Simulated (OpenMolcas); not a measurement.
# Er³⁺ among point charges: CASSCF levels and susceptibility

How does a field of 6 point charges split the states of Er³⁺, and what χT follows?

The numbers are computed with OpenMolcas 26.06 (state-averaged CASSCF, spin-orbit coupling by RASSI with atomic mean-field integrals), except any that are marked as measured or tabulated.

## 1. The atom as given

- Species: Er³⁺ (erbium, Z = 68, 65 electrons)
- Basis: ANO-RCC-VDZP [7s6p4d2f1g], 68 functions
- Scalar Hamiltonian: DKH2, point nucleus
- Inactive shells: 1s 2s 2p 3s 3p 3d 4s 4p 4d 5s 5p
- Active space: 11 electrons in 7 orbitals (4f)
- Some configurations of this space: 4f¹¹
- Orbitals: optimised for the highest spin of each parity, averaged over all roots

Outer shells as boxes (Hund's rule):

4f11
```
4f [↑↓][↑↓][↑↓][↑↓][↑ ][↑ ][↑ ]
```

The ion sits among 6 point charges of -1.5 e arranged as a trigonal antiprism (D3d), 3.01 Å from the ion, with a polar angle of 62.4° against the regular 54.74°.

The work runs as a chain of OpenMolcas steps in one folder; each step below is one input file. Labels, J, g values, rates, χT and fits are worked out afterwards by a script from the matrices that RASSI stores. The input lists half of the charges; inversion (Group=XYZ) makes the rest.

## 2. One- and two-electron integrals

The input, a.inp:

```
&GATEWAY
Coord
1

Er 0.0 0.0 0.0
Basis=ANO-RCC-VDZP
Group=XYZ
NoMove
AngMom=0.0 0.0 0.0
AMFI
XField
3 Angstrom 0
0.000000 2.667439 1.394586 -1.500000
2.310070 -1.333719 1.394586 -1.500000
2.310070 1.333719 -1.394586 -1.500000
&SEWARD
```

The run is started by

```sh
$ OMP_NUM_THREADS=1 MOLCAS_MEM=2252 MOLCAS_PROJECT=a pymolcas a.inp > a.log
```

Output:

```text
Basis set label: ER.ANO-RCC...7S6P4D2F1G.

      Electronic valence basis set:
      ------------------
      Associated Effective Charge  68.000000 au
      Associated Actual Charge     68.000000 au
      Nuclear Model: Point charge

      Shell  nPrim  nBasis  Cartesian Spherical Contaminant
         s      25       7        X
         p      22       6        X
         d      15       4                 X
         f      11       2                 X
         g       4       1                 X
                  Relativistic Douglas-Kroll-Hess integrals:
                    - DKH order of Hamiltonian: 2
                    - DKH order of Properties : 0
                  Atomic mean-field integrals
```

## 3. Reference wave functions, quartets of odd parity, 35 roots

The input, a.inp:

```
&RASSCF
FileOrb=start.orb
Symmetry=2
Spin=4
nActEl=11 0 0
Inactive=15 12
Ras2=0 7
CIRoot=35 35 1
SDav=35
CIMx=300
Iter=120 100
PrWF=0.3
OrbListing=Nothing
MaxOrb=0
>>> COPY $Project.JobIph JOB001
```

The run is started by

```sh
$ OMP_NUM_THREADS=1 MOLCAS_MEM=2252 MOLCAS_PROJECT=a pymolcas a.inp > a.log
```

start.orb holds the contracted functions of the basis, ordered by shell, or the orbitals of the step before.

Output:

```text
Wave function specifications:
      -----------------------------

      Number of closed shell electrons          54
      Number of electrons in active shells      11
      Max number of holes in RAS1 space          0
      Max nr of electrons in RAS3 space          0
      Number of inactive orbitals               27
      Number of active orbitals                  7
      Number of secondary orbitals              34
      Spin quantum number                      1.5
      State symmetry                             2
Orbital specifications:
      -----------------------

      Symmetry species                           1   2
                                                ag  au
      Frozen orbitals                            0   0
      Inactive orbitals                         15  12
      Active orbitals                            0   7
      RAS1 orbitals                              0   0
      RAS2 orbitals                              0   7
      RAS3 orbitals                              0   0
      Secondary orbitals                        21  13
      Deleted orbitals                           0   0
      Number of basis functions                 36  32
      Number of CSFs                            35
      Number of root(s) required                35
      Iter CI   SX   CI       RASSCF       Energy    max ROT     max BLB   max BLB  Level Ln srch  Step   QN
          iter iter root      energy       change     param      element    value   shift minimum  type update
 Nr of preliminary CI iterations:   1
      Total energies have been shifted. Add               -13000.00 au
        1   1    7    0   -77.45861564    0.00E+00  -6.61E-02   13  26 2  3.70E-01*  0.00   0.00    SX    NO
        2   1    9    0   -77.49155896   -3.29E-02*  7.29E-02   16  29 2 -3.65E-01*  0.00   0.00    SX    NO
        3   1    8    0   -77.47104306    2.05E-02*  7.34E-02   18  31 2  4.09E-01*  0.00   0.00    SX    NO
        4   1    9    0   -77.47745184   -6.41E-03*  7.56E-02   16  29 2 -3.81E-01*  0.00   0.00    SX    NO
        5   1    8    0   -77.45671437    2.07E-02*  4.11E-02   16  29 2  4.31E-01*  0.00   0.49    SX   YES
        6   1    7    0   -77.61045408   -1.54E-01*  2.43E-03   16  29 2 -2.29E-02*  0.00   0.94    QN   YES
        7   1    6    0   -77.61099315   -5.39E-04*  5.30E-04   16  29 2  5.25E-03*  0.00   0.85    QN   YES
        8   1    5    0   -77.61101450   -2.14E-05* -3.17E-05   12  25 2  1.60E-04*  0.00   1.02    QN   YES
        9   1    4    0   -77.61101456   -5.97E-08*  3.85E-06   12  25 2  2.21E-05   0.00   1.10    QN   YES
       10   1    3    0   -77.61101456   -6.11E-10   7.63E-07   15  16 1 -7.39E-07   0.00   1.01    QN   YES
      Convergence after 10 iterations
       11   1    3    0   -77.61101456   -3.82E-11   7.63E-07   12  16 2 -8.55E-08   0.00   1.01    QN   YES
      Natural orbitals and occupation numbers for root  1
      sym 2:   1.445210   1.554791   1.495015   1.999996   1.445210   1.554791   1.504987
      Natural orbitals and occupation numbers for root  2
      sym 2:   1.448199   1.551801   1.502646   2.000000   1.448199   1.551801   1.497354
      Natural orbitals and occupation numbers for root  3
      sym 2:   1.493553   1.505375   1.985251   1.022038   1.984978   1.494770   1.514036
::    RASSCF root number  1 Total energy: -13077.69448002
::    RASSCF root number  2 Total energy: -13077.69447961
::    RASSCF root number  3 Total energy: -13077.69409960
::    RASSCF root number  4 Total energy: -13077.69409960
::    RASSCF root number  5 Total energy: -13077.69378007
::    RASSCF root number  6 Total energy: -13077.69378007
::    RASSCF root number  7 Total energy: -13077.69361386
::    RASSCF root number  8 Total energy: -13077.69348357
::    RASSCF root number  9 Total energy: -13077.69339816
::    RASSCF root number 10 Total energy: -13077.69339816
::    RASSCF root number 11 Total energy: -13077.69331902
::    RASSCF root number 12 Total energy: -13077.69331902
::    RASSCF root number 13 Total energy: -13077.69328968
::    RASSCF root number 14 Total energy: -13077.61171878
::    RASSCF root number 15 Total energy: -13077.61153347
::    RASSCF root number 16 Total energy: -13077.61153347
::    RASSCF root number 17 Total energy: -13077.61103582
::    RASSCF root number 18 Total energy: -13077.61100352
::    RASSCF root number 19 Total energy: -13077.61100352
::    RASSCF root number 20 Total energy: -13077.61035218
::    RASSCF root number 21 Total energy: -13077.61028192
::    RASSCF root number 22 Total energy: -13077.56406362
::    RASSCF root number 23 Total energy: -13077.56394838
::    RASSCF root number 24 Total energy: -13077.56394838
::    RASSCF root number 25 Total energy: -13077.56376532
::    RASSCF root number 26 Total energy: -13077.56372316
::    RASSCF root number 27 Total energy: -13077.56372316
::    RASSCF root number 28 Total energy: -13077.56343372
::    RASSCF root number 29 Total energy: -13077.56343184
::    RASSCF root number 30 Total energy: -13077.56343184
```

## 4. CASSCF: doublets of odd parity, 112 roots

The input, a.inp:

```
&RASSCF
FileOrb=start.orb
Symmetry=2
Spin=2
nActEl=11 0 0
Inactive=15 12
Ras2=0 7
CIRoot=112 112 1
SDav=112
CIMx=300
Iter=120 100
PrWF=0.3
OrbListing=Nothing
MaxOrb=0
CIOnly
>>> COPY $Project.JobIph JOB002
```

Output:

```text
Wave function specifications:
      -----------------------------

      Number of closed shell electrons          54
      Number of electrons in active shells      11
      Max number of holes in RAS1 space          0
      Max nr of electrons in RAS3 space          0
      Number of inactive orbitals               27
      Number of active orbitals                  7
      Number of secondary orbitals              34
      Spin quantum number                      0.5
      State symmetry                             2
Orbital specifications:
      -----------------------

      Symmetry species                           1   2
                                                ag  au
      Frozen orbitals                            0   0
      Inactive orbitals                         15  12
      Active orbitals                            0   7
      RAS1 orbitals                              0   0
      RAS2 orbitals                              0   7
      RAS3 orbitals                              0   0
      Secondary orbitals                        21  13
      Deleted orbitals                           0   0
      Number of basis functions                 36  32
      Number of CSFs                           112
      Number of root(s) required               112
      Iter CI   SX   CI       RASSCF       Energy    max ROT     max BLB   max BLB  Level Ln srch  Step   QN
          iter iter root      energy       change     param      element    value   shift minimum  type update
 Nr of preliminary CI iterations:   1
        1   1    0    0-13077.48611039    0.00E+00   0.00E+00   14  27 2 -1.15E-02*  0.00   0.00    SX    NO
      Natural orbitals and occupation numbers for root  1
      sym 2:   1.545688   1.550483   1.614839   1.569424   1.614839   1.550483   1.554244
      Natural orbitals and occupation numbers for root  2
      sym 2:   1.551966   1.550765   1.588684   1.614121   1.596199   1.535701   1.562565
      Natural orbitals and occupation numbers for root  3
      sym 2:   1.535816   1.549920   1.613527   1.551458   1.590154   1.595528   1.563596
::    RASSCF root number  1 Total energy: -13077.61261589
::    RASSCF root number  2 Total energy: -13077.61260282
::    RASSCF root number  3 Total energy: -13077.61260282
::    RASSCF root number  4 Total energy: -13077.61256483
::    RASSCF root number  5 Total energy: -13077.61256483
::    RASSCF root number  6 Total energy: -13077.61250255
::    RASSCF root number  7 Total energy: -13077.61249961
::    RASSCF root number  8 Total energy: -13077.61239814
::    RASSCF root number  9 Total energy: -13077.61239814
::    RASSCF root number 10 Total energy: -13077.61223636
::    RASSCF root number 11 Total energy: -13077.61223636
::    RASSCF root number 12 Total energy: -13077.58604677
::    RASSCF root number 13 Total energy: -13077.58597013
::    RASSCF root number 14 Total energy: -13077.58597012
::    RASSCF root number 15 Total energy: -13077.58573206
::    RASSCF root number 16 Total energy: -13077.58573206
::    RASSCF root number 17 Total energy: -13077.58531430
::    RASSCF root number 18 Total energy: -13077.58530843
::    RASSCF root number 19 Total energy: -13077.58470189
::    RASSCF root number 20 Total energy: -13077.58470189
::    RASSCF root number 21 Total energy: -13077.57308976
::    RASSCF root number 22 Total energy: -13077.57308976
::    RASSCF root number 23 Total energy: -13077.57215935
::    RASSCF root number 24 Total energy: -13077.57215930
::    RASSCF root number 25 Total energy: -13077.57142242
::    RASSCF root number 26 Total energy: -13077.57142242
::    RASSCF root number 27 Total energy: -13077.57085052
::    RASSCF root number 28 Total energy: -13077.57085052
::    RASSCF root number 29 Total energy: -13077.57043884
::    RASSCF root number 30 Total energy: -13077.57040258
```

CIOnly: the orbitals of an earlier block are kept, and only the CI is solved.

(Continued in part 2 of 2.)

The OpenMolcas run behind this took 26 s (wall time) on one thread of Arm Neoverse V1. The host was shared with other jobs, which can slow a run.
